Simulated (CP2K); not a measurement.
**A workflow on C8H16 (trans-1,4-Dimethylcyclohexane)**

Wanted: a geometry optimisation (AM1), then molecular dynamics (AM1) of C8H16 (trans-1,4-Dimethylcyclohexane). 

The results are computed with CP2K 2026.2.

3 further runs of the same task are left out: 3 set aside as unsound or not needed.

**What was measured.**

From CRC Handbook of Chemistry and Physics, for the gas at 298.15 K: heat of formation -44.1 kcal/mol.

The results are compared with them further down.

**1. Starting point**

C8H16: 24 atoms, total charge 0, spin state singlet. SMILES: `C[C@H]1CC[C@H](C)CC1`. The coordinates come from a GFN2-xTB relaxation. This is one conformer, not always the lowest. The run starts from this shape.

Some bond lengths: C1–C2 1.526 Å, C2–C3 1.529 Å, C3–C4 1.526 Å, C4–C5 1.529 Å, C5–C6 1.526 Å, C5–C7 1.529 Å, C2–C8 1.529 Å, C7–C8 1.526 Å, C1–H9 1.088 Å, C1–H10 1.088 Å, C1–H11 1.088 Å, C2–H12 1.096 Å, C3–H13 1.093 Å, C3–H14 1.092 Å, C4–H15 1.093 Å, C4–H16 1.093 Å. Some angles: C1–C2–C3 111.0°, C1–C2–C8 111.0°, C3–C2–C8 109.4°, C2–C3–C4 111.1°, C3–C4–C5 111.1°, C4–C5–C6 111.0°, C4–C5–C7 109.4°, C6–C5–C7 111.0°, C5–C7–C8 111.0°, C2–C8–C7 111.1°.

**2. A geometry optimisation at AM1 (run 1)**

molecule.xyz reads:

```xyz
24

C      2.309160     1.002950    -1.480170
C      0.936080     0.510010    -1.032740
C      1.013810    -0.923700    -0.507050
C     -0.356790    -1.417060    -0.053760
C     -0.935870    -0.509740     1.032200
C     -2.308260    -1.003100     1.481390
C     -1.014540     0.923680     0.506650
C      0.356000     1.416850     0.052790
H      2.244390     2.016670    -1.869650
H      2.712130     0.360370    -2.260020
H      3.004130     1.001890    -0.642710
H      0.260610     0.526440    -1.895990
H      1.708870    -0.958470     0.335590
H      1.403290    -1.582110    -1.286990
H     -1.037990    -1.431570    -0.908270
H     -0.274880    -2.438980     0.323820
H     -0.259470    -0.526230     1.894730
H     -2.243350    -2.018360     1.866540
H     -3.005840    -0.997800     0.646150
H     -2.708130    -0.363210     2.265070
H     -1.709790     0.958220    -0.335830
H     -1.404010     1.582310     1.286540
H      1.037150     1.432650     0.907280
H      0.273340     2.438290    -0.325580
```

run.inp reads:

```
&GLOBAL
    PROJECT run
    RUN_TYPE GEO_OPT
    PRINT_LEVEL LOW
&END

&FORCE_EVAL
    METHOD QS
    &DFT
        &QS
            METHOD AM1
            EPS_DEFAULT 1.0E-10
            &SE
                &COULOMB
                    CUTOFF [angstrom] 50
                    RC_RANGE [angstrom] 0
                &END
                &EXCHANGE
                    CUTOFF [angstrom] 50
                    RC_RANGE [angstrom] 0
                &END
            &END
        &END
        &POISSON
            PERIODIC NONE
            POISSON_SOLVER ANALYTIC
        &END
        &SCF
            SCF_GUESS ATOMIC
            EPS_SCF 1.0E-07
            MAX_SCF 100
            ADDED_MOS 2
            &DIAGONALIZATION
                ALGORITHM STANDARD
            &END
            &MIXING
                METHOD DIRECT_P_MIXING
                ALPHA 0.4
            &END
        &END
        &PRINT
            &MOMENTS
                PERIODIC F
                REFERENCE COM
                MAX_MOMENT 1
            &END
            &MULLIKEN OFF
            &END
            &HIRSHFELD OFF
            &END
        &END
    &END
    &SUBSYS
        &CELL
            ABC 16 14.9 14.5
            PERIODIC NONE
        &END
        &TOPOLOGY
            COORD_FILE_NAME molecule.xyz
            COORD_FILE_FORMAT XYZ
            &CENTER_COORDINATES
            &END
        &END
    &END
&END

&MOTION
    &GEO_OPT
        OPTIMIZER BFGS
        MAX_ITER 100
        MAX_FORCE 4.5E-04
        RMS_FORCE 3.0E-04
    &END
    &PRINT
        &TRAJECTORY
            &EACH
                GEO_OPT 1
            &END
        &END
        &FORCES ON
            &EACH
                GEO_OPT 1
            &END
        &END
        &RESTART OFF
        &END
        &RESTART_HISTORY OFF
        &END
    &END
&END
```

Launch:

```
$ OMP_NUM_THREADS=1 cp2k.psmp -i run.inp > run.out 2>&1
```

The program printed:

```text
CP2K| version string:                                       CP2K version 2026.2
 CP2K| Input file name                                                   run.inp

 GLOBAL| Basis set file name                                           BASIS_SET
 GLOBAL| Potential file name                                           POTENTIAL
 GLOBAL| Coordinate file name                                       molecule.xyz
 GLOBAL| Method name                                                        CP2K
 GLOBAL| Project name                                                        run
 GLOBAL| Run type                                                        GEO_OPT
 GLOBAL| FFT library                                                       FFTW3
 GLOBAL| Diagonalization library                                       ScaLAPACK
 GLOBAL| Global print level                                                  LOW
 GLOBAL| Total number of message passing processes                             1
 GLOBAL| Number of threads for this process                                    1
 GLOBAL| CPU model name                                                  UNKNOWN

 GENERATE|  Preliminary Number of Bonds generated:                             0
 GENERATE|  Achieved consistency in connectivity generation.

                                   2008 - 2015

 SEMIEMPIRICAL|                             Coulomb Integral cutoff/taper values
 SEMIEMPIRICAL| Cutoff [a.u.]                                             94.486
 SEMIEMPIRICAL| Taper  [a.u.]                                             94.486
 SEMIEMPIRICAL| Range  [a.u.]                                              0.000

 SEMIEMPIRICAL|                            Exchange Integral cutoff/taper values
 SEMIEMPIRICAL| Cutoff [a.u.]                                             94.486
 SEMIEMPIRICAL| Taper  [a.u.]                                             94.486
 SEMIEMPIRICAL| Range  [a.u.]                                              0.000

 TOTAL NUMBERS AND MAXIMUM NUMBERS

  Total number of            - Atomic kinds:                                   2
                             - Atoms:                                         24
                             - Shell sets:                                    32
                             - Shells:                                        32
                             - Primitive Cartesian functions:                192
                             - Cartesian basis functions:                     48
                             - Spherical basis functions:                     48

  Maximum angular momentum of the orbital basis functions:                     1

 SCF PARAMETERS         Density guess:                                    ATOMIC
                        --------------------------------------------------------
                        max_scf:                                             100
                        max_scf_history:                                       0
                        max_diis:                                              4
                        --------------------------------------------------------
                        eps_scf:                                        1.00E-07
                        eps_scf_history:                                0.00E+00
                        eps_diis:                                       1.00E-01
                        eps_eigval:                                     1.00E-05
                        --------------------------------------------------------
                        level_shift [a.u.]:                             0.000000
                        added MOs                                         2    0
                        --------------------------------------------------------
                        Mixing method:                           DIRECT_P_MIXING
                        --------------------------------------------------------
                        No outer SCF

 BFGS| Use rational function optimization for step estimation:                NO
 BFGS| Use model Hessian for initial guess:                                  YES
 BFGS| Restart Hessian:                                                       NO
 BFGS| Trust radius:                                                       0.472

 *******************************************************************************
 ***                     STARTING GEOMETRY OPTIMIZATION                      ***
 ***                                   BFGS                                  ***
 *******************************************************************************

 Extrapolation method: initial_guess

 Number of electrons:                                                         48
 Number of occupied orbitals:                                                 24
 Number of molecular orbitals:                                                26

 Number of orbital functions:                                                 48
 Number of independent orbital functions:                                     48

 SCF WAVEFUNCTION OPTIMIZATION

[... 31 lines left out ...]
 SE_DIPOLE| Dipole type                                             non-periodic
[... 29 lines left out ...]
  Step     Update method      Time    Convergence         Total energy    Change
[... 25 lines left out ...]
 SE_DIPOLE| Moment [a.u.]           0.00001273       0.00000263      -0.00005687
[... 19 lines left out ...]
 OPT| Maximum step size is converged                                          NO
[... 10 lines left out ...]
 OPT| Convergence limit for RMS gradient                            0.0003000000
[... 41 lines left out ...]
  Heat of formation [kcal/mol]:                               -48.79631921023968
[... 11 lines left out ...]
 OPT| Total energy [hartree]                                      -45.8050509539
[... 17 lines left out ...]
 OPT| Convergence limit for maximum gradient                        0.0004500000
[... 36 lines left out ...]
  *** SCF run converged in    10 steps ***
[... 13 lines left out ...]
 SE_DIPOLE| Moment [Debye]          0.00026049       0.00010308      -0.00026982
[... 21 lines left out ...]
 OPT| Convergence limit for RMS step size                           0.0015000000
[... 8 lines left out ...]
 OPT| RMS gradient is converged                                               NO
[... 43 lines left out ...]
 SE_DIPOLE| Dipole type                                             non-periodic
[... 19 lines left out ...]
 OPT| Convergence limit for maximum step size                       0.0030000000
[... 8 lines left out ...]
 OPT| Maximum gradient is converged                                           NO
[... 42 lines left out ...]
  Total energy [eV]:                                        -1246.42352321975613
[... 7 lines left out ...]
 SE_DIPOLE| Derivative [a.u.]       0.00000000       0.00000000       0.00000000
[... 21 lines left out ...]
 OPT| RMS step size is converged                                              NO
[... 26 lines left out ...]
  Step     Update method      Time    Convergence         Total energy    Change
[... 24 lines left out ...]
 SE_DIPOLE| Moment [a.u.]          -0.00022810      -0.00011447       0.00008089
[... 19 lines left out ...]
 OPT| Maximum step size is converged                                          NO
[... 10 lines left out ...]
 OPT| Convergence limit for RMS gradient                            0.0003000000
[... 41 lines left out ...]
  Heat of formation [kcal/mol]:                               -48.92520279864903
[... 11 lines left out ...]
 OPT| Total energy [hartree]                                      -45.8052563430
[... 17 lines left out ...]
 OPT| Convergence limit for maximum gradient                        0.0004500000
[... 35 lines left out ...]
  *** SCF run converged in     9 steps ***
[... 13 lines left out ...]
 SE_DIPOLE| Moment [Debye]          0.00000371      -0.00004382      -0.00006678
[... 21 lines left out ...]
 OPT| Convergence limit for RMS step size                           0.0015000000
[... 8 lines left out ...]
 OPT| RMS gradient is converged                                              YES
[... 43 lines left out ...]
 SE_DIPOLE| Dipole type                                             non-periodic
[... 19 lines left out ...]
 OPT| Convergence limit for maximum step size                       0.0030000000
[... 8 lines left out ...]
 OPT| Maximum gradient is converged                                           NO
[... 42 lines left out ...]
  Total energy [eV]:                                        -1246.42508174334557
[... 7 lines left out ...]
 SE_DIPOLE| Derivative [a.u.]       0.00000000       0.00000000       0.00000000
[... 21 lines left out ...]
 OPT| RMS step size is converged                                              NO
[... 26 lines left out ...]
  Step     Update method      Time    Convergence         Total energy    Change
[... 24 lines left out ...]
 SE_DIPOLE| Moment [a.u.]          -0.00005525      -0.00003456       0.00001382
[... 19 lines left out ...]
 OPT| Maximum step size is converged                                          NO
[... 10 lines left out ...]
 OPT| Convergence limit for RMS gradient                            0.0003000000
[... 41 lines left out ...]
  Heat of formation [kcal/mol]:                               -48.94785876469783
[... 11 lines left out ...]
 OPT| Total energy [hartree]                                      -45.8052924476
[... 17 lines left out ...]
 OPT| Convergence limit for maximum gradient                        0.0004500000
[... 36 lines left out ...]
  *** SCF run converged in    10 steps ***
[... 6 lines left out ...]
  Total energy [eV]:                                        -1246.42541201124163

  Atomic reference energy [eV]:                              1244.30281557186549
  Heat of formation [kcal/mol]:                               -48.94824059621209

 SE_DIPOLE| Dipole type                                             non-periodic
 SE_DIPOLE| Moment [a.u.]          -0.00003164      -0.00002128       0.00000069
 SE_DIPOLE| Moment [Debye]         -0.00008043      -0.00005408       0.00000176
 SE_DIPOLE| Derivative [a.u.]       0.00000000       0.00000000       0.00000000

 ENERGY| Total FORCE_EVAL ( QS ) energy [hartree]            -45.805293056087010

 OPT| **************************************************************************
 OPT| Step number                                                             13
 OPT| Optimization method                                                   BFGS
 OPT| Total energy [hartree]                                      -45.8052930561
 OPT| Effective energy change [hartree]                            -0.0000006085
 OPT| Predicted energy change [hartree]                            -0.0000004790
 OPT| Scaling factor                                                0.0000000000
 OPT| Step size                                                     0.0017208286
 OPT| Trust radius                                                  0.4724315332
 OPT| Decrease in energy                                                     YES
 OPT| Used time [s]                                                        0.052
 OPT|
 OPT| Maximum step size                                             0.0017208286
 OPT| Convergence limit for maximum step size                       0.0030000000
 OPT| Maximum step size is converged                                         YES
 OPT|
 OPT| RMS step size                                                 0.0007398562
 OPT| Convergence limit for RMS step size                           0.0015000000
 OPT| RMS step size is converged                                             YES
 OPT|
 OPT| Maximum gradient                                              0.0001163208
 OPT| Convergence limit for maximum gradient                        0.0004500000
 OPT| Maximum gradient is converged                                          YES
 OPT|
 OPT| RMS gradient                                                  0.0000260078
 OPT| Convergence limit for RMS gradient                            0.0003000000
 OPT| RMS gradient is converged                                              YES
 OPT| **************************************************************************
 OPT| Estimated peak process memory after this step [MiB]                    140

 *******************************************************************************
 ***                    GEOMETRY OPTIMIZATION COMPLETED                      ***
 *******************************************************************************

 write_final_structure: Optimization converged, writing XYZ file gladly:
  run-FINAL-1_13.xyz

 write_final_structure: Optimization converged, writing CIF file gladly:
  run-FINAL-1_13.cif

 write_final_structure: Done!

                    Reevaluating energy at the minimum

 Extrapolation method: ASPC

 Number of electrons:                                                         48
 Number of occupied orbitals:                                                 24
 Number of molecular orbitals:                                                26

 Number of orbital functions:                                                 48
 Number of independent orbital functions:                                     48

 SCF WAVEFUNCTION OPTIMIZATION

  Step     Update method      Time    Convergence         Total energy    Change
  ------------------------------------------------------------------------------
     1 P_Mix/Diag. 0.40E+00    0.0     0.00034397       -45.8052908088 -4.58E+01
     2 P_Mix/Diag. 0.40E+00    0.0     0.00026319       -45.8052914328 -6.24E-07
     3 DIIS/Diag.  0.47E-04    0.0     0.00035389       -45.8052919191 -4.86E-07
     4 DIIS/Diag.  0.84E-05    0.0     0.00001753       -45.8052930534 -1.13E-06
     5 DIIS/Diag.  0.15E-04    0.0     0.00001235       -45.8052930474  6.00E-09
     6 DIIS/Diag.  0.10E-04    0.0     0.00002775       -45.8052930519 -4.56E-09
     7 DIIS/Diag.  0.12E-06    0.0     0.00000015       -45.8052930561 -4.17E-09
     8 DIIS/Diag.  0.51E-07    0.0     0.00000001       -45.8052930561 -2.84E-14

  *** SCF run converged in     8 steps ***

  Core-core repulsion energy [eV]:                           5491.79022038082894
  Core Hamiltonian energy [eV]:                             -1873.06635745210906
  Two-electron integral energy [eV]:                        -9730.29854987991166
  Electronic energy [eV]:                                   -6738.21563239206444

  Total energy [eV]:                                        -1246.42541201123549

  Atomic reference energy [eV]:                              1244.30281557186549
  Heat of formation [kcal/mol]:                               -48.94824059606941

 SE_DIPOLE| Dipole type                                             non-periodic
 SE_DIPOLE| Moment [a.u.]          -0.00003161      -0.00002122       0.00000064
 SE_DIPOLE| Moment [Debye]         -0.00008034      -0.00005392       0.00000162
 SE_DIPOLE| Derivative [a.u.]       0.00000000       0.00000000       0.00000000

 ENERGY| Total FORCE_EVAL ( QS ) energy [hartree]            -45.805293056086981

 MEMORY| Estimated peak process memory [MiB]                                 140

 -------------------------------------------------------------------------------
 -                                                                             -
 -                                T I M I N G                                  -
 -                                                                             -
 -------------------------------------------------------------------------------
 SUBROUTINE                       CALLS  ASD         SELF TIME        TOTAL TIME
                                MAXIMUM       AVERAGE  MAXIMUM  AVERAGE  MAXIMUM
 CP2K                                 1  1.0    0.004    0.004    0.793    0.793
 cp_geo_opt                           1  2.0    0.000    0.000    0.782    0.782
 geoopt_bfgs                          1  3.0    0.007    0.007    0.782    0.782
 cp_eval_at                          15  4.0    0.003    0.003    0.755    0.755
 qs_forces                           14  5.0    0.001    0.001    0.716    0.716
 qs_energies                         15  5.9    0.001    0.001    0.641    0.641
 scf_env_do_scf                      15  6.9    0.001    0.001    0.567    0.567
 scf_env_do_scf_inner_loop          148  7.9    0.010    0.010    0.566    0.566
 qs_scf_new_mos                     148  8.9    0.002    0.002    0.346    0.346
 rebuild_ks_matrix                  162  9.7    0.000    0.000    0.224    0.224
 build_se_fock_matrix               162 10.7    0.003    0.003    0.224    0.224
 calculate_dm_sparse                162  9.9    0.001    0.001    0.196    0.196
 cp_dbcsr_plus_fm_fm_t              162 10.9    0.003    0.003    0.193    0.193
 qs_ks_update_qs_env                148  8.9    0.001    0.001    0.182    0.182
 dbcsr_multiply_generic             162 11.9    0.009    0.009    0.147    0.147
 -------------------------------------------------------------------------------

 -------------------------------------------------------------------------------
```

Run time: 1.2 s. Hardware: 1 thread of Arm Neoverse N1, shared host; peak memory 0.14 GiB.

Steps, from the record of the run:

| step | energy from the first frame kept (eV) | largest force (eV/Å) |
| --- | --- | --- |
| 1 | 0.0000 | 0.5818 |
| 2 | -0.0185 | 0.1437 |
| 3 | -0.0212 | 0.1102 |
| 4 | -0.0225 | 0.0425 |
| 5 | -0.0232 | 0.0504 |
| 6 | -0.0238 | 0.0526 |
| 7 | -0.0241 | 0.0288 |
| 8 | -0.0243 | 0.0166 |
| 9 | -0.0245 | 0.0300 |
| 10 | -0.0248 | 0.0365 |
| 11 | -0.0250 | 0.0138 |
| 12 | -0.0251 | 0.0072 |
| 13 | -0.0251 | 0.0063 |
| 14 | -0.0251 | 0.0063 |

After the run. Some bond lengths: C1–C2 1.513 Å, C2–C3 1.522 Å, C3–C4 1.514 Å, C4–C5 1.522 Å, C5–C6 1.513 Å, C5–C7 1.522 Å, C2–C8 1.522 Å, C7–C8 1.514 Å, C1–H9 1.117 Å, C1–H10 1.117 Å, C1–H11 1.117 Å, C2–H12 1.127 Å, C3–H13 1.122 Å, C3–H14 1.121 Å, C4–H15 1.122 Å, C4–H16 1.121 Å. Some angles: C1–C2–C3 110.7°, C1–C2–C8 110.7°, C3–C2–C8 110.3°, C2–C3–C4 111.4°, C3–C4–C5 111.3°, C4–C5–C6 110.7°, C4–C5–C7 110.3°, C6–C5–C7 110.7°, C5–C7–C8 111.4°, C2–C8–C7 111.4°.

(Part 1 of 2 ends here.)
